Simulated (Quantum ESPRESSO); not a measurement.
Runs of Quantum ESPRESSO 7.5 on TiClO. It takes space group Pmmn (No. 59, orthorhombic). The conventional cell has a = 3.380 Å, b = 3.790 Å, c = 8.030 Å, α = 90.00°, β = 90.00°, γ = 90.00°. Ti (site symmetry mm2) has 2 O at 1.95 Å as nearest neighbours. Cl (site symmetry mm2) has 2 Ti at 2.32 Å as nearest neighbours. O (site symmetry mm2) is surrounded by 2 Ti at 1.95 Å. 

| task | level | potentials or basis | cell | k mesh | smearing | form of the LDA correlation | gap on the mesh (eV) | pressure (GPa) | V0 of scaled cells (Å³/atom) | B0 (GPa) | largest force (eV/Å) |
| --- | --- | --- | --- | --- | --- | --- | --- | --- | --- | --- | --- |
| equation of state | LDA | GBRV 1.5 LDA | as given | 8 × 7 × 4 | fermi-dirac 0.05 eV | PZ81 | - | - | 16.39 | 124 | - |
| band structure | PBEsol | GBRV 1.5 PBEsol | as given | 8 × 7 × 4 | fermi-dirac 0.05 eV | - | none | -1.8 | - | - | (a) |
| phonons | PBEsol | GBRV 1.5 PBEsol | relaxed | 6 × 5 × 3 | cold 0.2 eV | - | none | 0.0 | - | - | - |
| band structure | LDA | GBRV 1.5 LDA | as given | 8 × 7 × 4 | fermi-dirac 0.05 eV | PZ81 | none | -5.1 | - | - | (b) |
| phonons | LDA | GBRV 1.5 LDA | relaxed | 6 × 5 × 3 | gaussian 0.136 eV | PZ81 | none | 0.0 | - | - | - |
| equation of state | PBEsol | GBRV 1.5 PBEsol | as given | 8 × 7 × 4 | fermi-dirac 0.05 eV | - | - | - | (c) | 114 | - |

Alike in all rows: no spin polarisation; cutoff (eV) 612.

Question: Estimate the missing entries.

Answer: (a) 1.82; (b) 1.91; (c) 16.88.

Caveats: the cell's inner coordinates are idealised or old, which leaves forces on the atoms (some runs); semilocal functionals often make such compounds metallic where correlation or magnetic order opens a gap, which also shifts bond lengths (some runs); this functional lacks dispersion, which binds the layers, so the pressure and a relaxed spacing across them are unreliable (some runs); the cell was scaled at fixed shape and fractional positions, which overstates the stiffness of a crystal with free parameters, most of all of layers and chains (some runs); the mesh is thin for the phonons of a metal (some runs); the layers were relaxed without a dispersion term, so their spacing and the soft interlayer modes are unreliable (some runs).

A k mesh can miss the band edges.

A gap of «none» marks a metal or a gap under the smearing width.

Not every run made on this cell is shown here.

Wall time of the runs: PBEsol band structure (6 atoms), 2.8 min on 2 MPI ranks; LDA band structure (6 atoms), 2.8 min on 2 MPI ranks; PBEsol equation of state (6 atoms), 9.8 min on 2 MPI ranks; LDA equation of state (6 atoms), 17 min on 2 MPI ranks; PBEsol phonon run, 35 min on 4 MPI ranks; LDA phonon run, 53 min on 4 MPI ranks. They ran on various Arm Neoverse and Intel Xeon processors. The times give a sense of scale, and aren't a controlled comparison. The hosts were shared with other jobs.
